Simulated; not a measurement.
# SnO: stress in a strained cell, part 2 of 2

Aim: deform SnO (zz strain of +3 %) and compute stress, forces and field gradients with LAPW, PAW and all-electron datasets made for the crystal.

DFT PBEsol; a database cell (COD). «Crystal datasets» are all-electron PAW datasets made for this crystal.

### Step 5. All-electron PAW on datasets made for the crystal

input.yaml

```yaml
crystal:
  lattice:
    - [3.802, 0.0, 0.0]
    - [0.0, 3.802, 0.0]
    - [0.0, 0.0, 4.98108]
  atoms:
    - { symbol: Sn, position: [0.0, 0.5, 0.2385] }
    - { symbol: Sn, position: [0.5, 0.0, 0.7615] }
    - { symbol: O, position: [0.0, 0.0, 0.0] }
    - { symbol: O, position: [0.5, 0.5, 0.0] }
kpoints:
  mp_grid: { grid: [8, 8, 6] }
scf:
  occupations: { method: fermi_dirac, width: 0.01 }
hamiltonian:
  xc: pbesol
  pseudopotentials: { kind: all_electron, datasets: crystal }
output:
  forces: true
  stress: true
  eigenvalues: true
  efg: { contact_densities: true }
```

The run is started by

```console
$ dft run input.yaml --threads 1 --pin off --max-ram 6144MiB --backend cpu --events-out ev --progress --plain --runs-dir out
```

Standard output:

```text
hamiltonian.pseudopotentials.datasets: crystal makes datasets for this crystal and solves the spheres of its atoms anew in each pass: cutoff 340.0 eV, the density's 1360.0 eV; for an error of 0.50 meV an atom under PBE, 2.0 meV for the cell; an energy difference from a run of another recipe may be off by several times the error for the cell, under r2SCAN by more, where some 0.1 meV an atom stays at smaller errors; O in spheres of 1.011 Å, 6 of its electrons in bands; Sn in spheres of 1.222 Å, 14 of its electrons in bands, 8 on its site; only band paths and densities of states list, in semicore columns, the levels of the semicore shells that are solved separately: 4s of Sn, 4p of Sn
Sn: output.efg is read without spin–orbit coupling, which moves field gradients at and beside such atoms by some per cent and up to a factor of two; PAW files take it under magnetization.noncollinear and magnetization.spin_orbit
Engine: dft
Pseudopotentials: kind: all_electron
Pseudopotential: Sn, paw, valence charge 22, recommended cutoff 340 eV (normal), Koelling and Harmon's equation, gaussian nucleus
Pseudopotential: O, paw, valence charge 6, recommended cutoff 340 eV (normal), Koelling and Harmon's equation, gaussian nucleus
Functional definition: PBEsol
  exchange = pbesol_x
  correlation = pbesol_c
Crystal: 4 atoms, lattice volume = 72.003 Å³
Basis set: ecut = 340 eV, 1035 PW (Γ), exchange–correlation on 48×48×60 points (8 copies of the dense FFT grid, shifted against one another)
Bands: 24, of which v1, the nominal top of the filled ones, is band 20 counted from 1 (19 counted from 0)
Symmetry: 16 space group operations
Space group: P4/nmm (ITA 129), of the structure as read, at distance tolerance 4.2e-5 Å
k-points: 60 of 384
Non-local potential: Sn, projectors of the file, l = 0: 1, l = 1: 1, l = 2: 2
Non-local potential: O, projectors of the file, l = 0: 1, l = 1: 2
PAW form: soft (Blöchl's): semilocal exchange-correlation on the pseudo side does not see the compensation charge
PAW one-centre angular grid: Sn, 590 points (default); XC on its mesh's 1825 points in the sphere
PAW one-centre angular grid: O, 110 points (default); XC on its mesh's 1949 points in the sphere
Initial density: superposition of atomic densities (neutral atoms: chi_scale 0, normalization atom)
Initial wavefunctions: pseudopotential atomic-orbital guess
Functional: x = pbesol(κ = 0.804, μ = 0.12345679012345678), c = pbesol(β = 0.046)
iter 1 solved again at ethr=3.33e-2 eV; its pass at ethr=1.00e-1 eV (dr2=1.33e1 eV) is discarded
SCF iter   1: F=—  HF=-340116.988520 eV  |F-HF|=—  |Δ(HF+E_count)|=         —  Δρ=1.28e-1  dr2=1.35e1  ethr=3.33e-2  ⟨swp⟩=2.0  Hψ=6625  notcnv=0
preconditioner: auto → Resta (q_TF=auto, 2.474 Å⁻¹)  ε∞=3.3  [insulator: Δε(μ)=1.085 eV  Ē_g=18.117 eV  σ=0.010 eV  W_gap=1.00  n_scr=18 (ndim 8)  ℏωp=27.7 eV  f_vac=0.000  D(μ)=0.00/eV (n_scr^D=0)  ε∞_Penn≈3.3]
iter 2 solved again at ethr=2.18e-3 eV; its pass at ethr=3.33e-2 eV (dr2=8.73e-1 eV) is discarded
SCF iter   2: F=—  HF=-340114.090321 eV  |F-HF|=—  |Δ(HF+E_count)|=    2.90e0  Δρ=5.17e-2  dr2=8.93e-1  ethr=2.18e-3  ⟨swp⟩=2.4  Hψ=6600  notcnv=0  defer=8
SCF iter   3: F=—  HF=-340113.839184 eV  |F-HF|=—  |Δ(HF+E_count)|=   2.51e-1  Δρ=1.87e-2  dr2=2.14e-1  ethr=2.18e-3  ⟨swp⟩=3.2  Hψ=3576  notcnv=0  defer=4
SCF iter   4: F=—  HF=-340113.794122 eV  |F-HF|=—  |Δ(HF+E_count)|=   4.51e-2  Δρ=5.49e-3  dr2=1.50e-2  ethr=5.35e-4  ⟨swp⟩=3.1  Hψ=3673  notcnv=0  defer=5
SCF iter   5: F=—  HF=-340113.796693 eV  |F-HF|=—  |Δ(HF+E_count)|=   2.57e-3  Δρ=1.28e-3  dr2=7.43e-4  ethr=3.76e-5  ⟨swp⟩=3.3  Hψ=3245  notcnv=0  defer=6
SCF iter   6: F=—  HF=-340113.796944 eV  |F-HF|=—  |Δ(HF+E_count)|=   2.52e-4  Δρ=4.76e-4  dr2=2.43e-4  ethr=1.86e-6  ⟨swp⟩=3.3  Hψ=4035  notcnv=0  defer=7
SCF iter   7: F=—  HF=-340113.796978 eV  |F-HF|=—  |Δ(HF+E_count)|=   3.35e-5  Δρ=2.02e-4  dr2=3.53e-5  ethr=6.07e-7  ⟨swp⟩=3.1  Hψ=2773  notcnv=0  defer=7
SCF iter   8: F=—  HF=-340113.796981 eV  |F-HF|=—  |Δ(HF+E_count)|=   2.81e-6  Δρ=3.24e-5  dr2=1.22e-6  ethr=8.84e-8  ⟨swp⟩=3.1  Hψ=3190  notcnv=0  defer=3
SCF iter   9: F=—  HF=-340113.796981 eV  |F-HF|=—  |Δ(HF+E_count)|=   6.10e-7  Δρ=2.94e-5  dr2=7.69e-7  ethr=3.06e-9  ⟨swp⟩=3.1  Hψ=3686  notcnv=0  defer=1
SCF iter  10: F=-340113.796981 eV  HF=-340113.796981 eV  |F-HF|=2.99e-8  |Δ(HF+E_count)|=   8.36e-8  Δρ=6.92e-6  dr2=4.15e-8  ethr=1.92e-9  ⟨swp⟩=3.1  Hψ=2795  notcnv=0
SCF 1 converged in 10 iterations: F = -340113.796977 eV  dr2 = 4.15e-8
  Residual-converged pass: ⟨swp⟩=3.9  Hψ=3942  notcnv=0  max |occ|·‖R‖ = 6.6e-6 eV (tolerance 6.7e-6 eV)  dr2=3.79e-8  dr2_onsite=1.06e-8  max |Δocc| = 2.2e-9
SCF converged after 10 iterations
Free energy (F): -340113.796977 eV
Harris-Foulkes:  -340113.796977 eV  (|F-HF|=2.99e-8)
Internal energy: -340113.796838 eV  (E = F + TS)
E sigma→0 (E₀):  -340113.796907 eV
Entropy (-TS):   -0.000139 eV (-0.035 meV/atom)
Past the cutoff: the bands carry plane waves up to 1.75 times it, of which those up to 1.5 times it add -0.000218 eV an atom, each by itself; the spheres take 0.000402 eV an atom off the energy for waves past 1.75 times it
By the cutoff:   a pressure is off by up to 0.009 GPa (1.2 times the spheres' own share and the shells' term, over an atom's volume, and 0.004 GPa: a bound that held against runs at twice the plane waves)
Past the cutoffs: a stress includes 0.0031 GPa for waves and charges beyond them, in addition to the slope of what the spheres take
In the spheres:  the bands' charges fall short by 2.6e-7 e at most (sound up to 1e-3), those of shells solved beside the bands by 1.2e-7 e (sound up to 5e-4)
Fermi energy:    11.684676 eV
--- Per-component energies (eV) ---
  The terms above E_closure are by the made datasets' own strengths, without shells solved beside the bands.
--- Forces (eV/Å), atoms counted from 1 ---
  atom   1  Sn     0.00000000     0.00000000    -0.49162352
  atom   2  Sn     0.00000000     0.00000000     0.49162352
  atom   3  O      0.00000000     0.00000000     0.00000000
  atom   4  O      0.00000000     0.00000000    -0.00000000
  max |Σ_I F_I| component: 0.00e0 eV/Å
--- Stress (GPa, compression-positive) ---
       -1.682774       0.000000       0.000000
        0.000000      -1.682774       0.000000
        0.000000       0.000000      -3.722059
  P = ⅓ Tr σ = -2.3625 GPa (-23.625 kbar)
  It holds what live shells' own plane waves past their cutoff add
--- PAW observables at the nuclei: V_zz in 10²¹ V/m², potentials from the cell's mean, atoms counted from 1 ---
  atom   1  Sn V_zz =   -17.401650   η = 0.0000   by run symmetry: allowed
            electrostatic potential = -8170.429544 V   contact ρ = 1234536.095680 e/Å³
  atom   2  Sn V_zz =   -17.401650   η = 0.0000   by run symmetry: allowed
            electrostatic potential = -8170.429544 V   contact ρ = 1234536.095680 e/Å³
  atom   3  O  V_zz =    +0.994254   η = 0.0000   by run symmetry: allowed
            electrostatic potential = -623.931144 V   contact ρ = 2146.307502 e/Å³
  atom   4  O  V_zz =    +0.994254   η = 0.0000   by run symmetry: allowed
            electrostatic potential = -623.931144 V   contact ρ = 2146.307502 e/Å³
--- Band table (eV; the first three rows and the last of 60) ---
  k-point 0: bands = ["-10.1903", "-9.8148", "-9.8017", "-9.8017", "-9.7637", "-9.7492", "-9.7169", "-9.6980", "-9.6863", "-9.6863", "-8.2981", "-5.6813", "3.9291", "4.9389", "5.6058", "5.6058", "8.2907", "8.7254", "8.7254", "11.7024", "13.7199", "15.8486", "16.2983"]
  k-point 1: bands = ["-10.1868", "-9.8184", "-9.7960", "-9.7960", "-9.7611", "-9.7459", "-9.7195", "-9.7010", "-9.6926", "-9.6926", "-8.2908", "-5.6814", "3.3232", "5.6298", "5.6298", "5.8200", "8.2766", "8.7214", "8.7214", "11.3720", "13.4991", "15.5710", "15.5710"]
  k-point 2: bands = ["-10.1795", "-9.8257", "-9.7819", "-9.7819", "-9.7545", "-9.7370", "-9.7261", "-9.7093", "-9.7078", "-9.7078", "-8.2759", "-5.6816", "2.7275", "5.6791", "5.6791", "7.2105", "8.2487", "8.7125", "8.7125", "10.3571", "13.4205", "14.8777", "14.8777"]
  k-point 59: bands = ["-10.1197", "-10.1197", "-9.7773", "-9.7773", "-9.7450", "-9.7450", "-9.7192", "-9.7192", "-9.6809", "-9.6809", "-6.5519", "-6.5519", "2.8449", "2.8449", "6.1823", "6.1823", "8.9788", "8.9788", "9.3727", "9.3727", "13.8882", "13.8882", "15.3979"]
```

It took 20 s on 1 thread of Arm Neoverse V2, shared host; peak memory 0.74 GiB.

In short: pressure -2.36 GPa; no gap; largest force 0.492 eV/Å; Vzz Sn1 -17.40 (η = 0.00), O3 0.99 (η = 0.00) (10²¹ V/m²).

### Step 6. Side by side

Stress (GPa, compression positive):

```
          method     xx     yy     zz    yz    xz    xy
            LAPW  -1.68  -1.68  -3.72  0.00  0.00  0.00
             PAW  -1.65  -1.65  -3.71  0.00  0.00  0.00
crystal datasets  -1.68  -1.68  -3.72  0.00  0.00  0.00
```

Forces (eV/Å):

```
atom  LAPW x  LAPW y  LAPW z  PAW x  PAW y   PAW z  crystal datasets x  crystal datasets y  crystal datasets z
 Sn1   0.000   0.000  -0.492  0.000  0.000  -0.488               0.000               0.000              -0.492
 Sn2   0.000   0.000   0.492  0.000  0.000   0.488               0.000               0.000               0.492
  O3   0.000   0.000   0.000  0.000  0.000   0.000               0.000               0.000               0.000
  O4   0.000   0.000   0.000  0.000  0.000   0.000               0.000               0.000               0.000
```

| method | pressure (GPa) | largest force (eV/Å) | Vzz Sn1 (10²¹ V/m²) | Vzz O3 (10²¹ V/m²) | SCF cycles, all passes |
| --- | --- | --- | --- | --- | --- |
| LAPW | -2.36 | 0.492 | – | – | 9 |
| PAW | -2.33 | 0.488 | -17.47 | 1.00 | 8 |
| crystal datasets | -2.36 | 0.492 | -17.40 | 0.99 | 10 |

### Step 7. Results

What follows sums up all 2 parts.

| quantity | value |
| --- | --- |
| pressure | LAPW -2.36, PAW -2.33, crystal datasets -2.36 GPa |
| largest shear or deviatoric stress (LAPW) | 1.36 GPa |

The largest part of the stress beyond the pressure is 1.36 GPa in size, in the zz component; the atoms are carried along and not relaxed. No run of the undeformed cell stands beside it, so the pressure holds what the given cell had before the change. PAW: stress within 0.03 GPa of LAPW, forces within 4 meV/Å. Crystal datasets: stress within 0.01 GPa of LAPW, forces within 1 meV/Å.
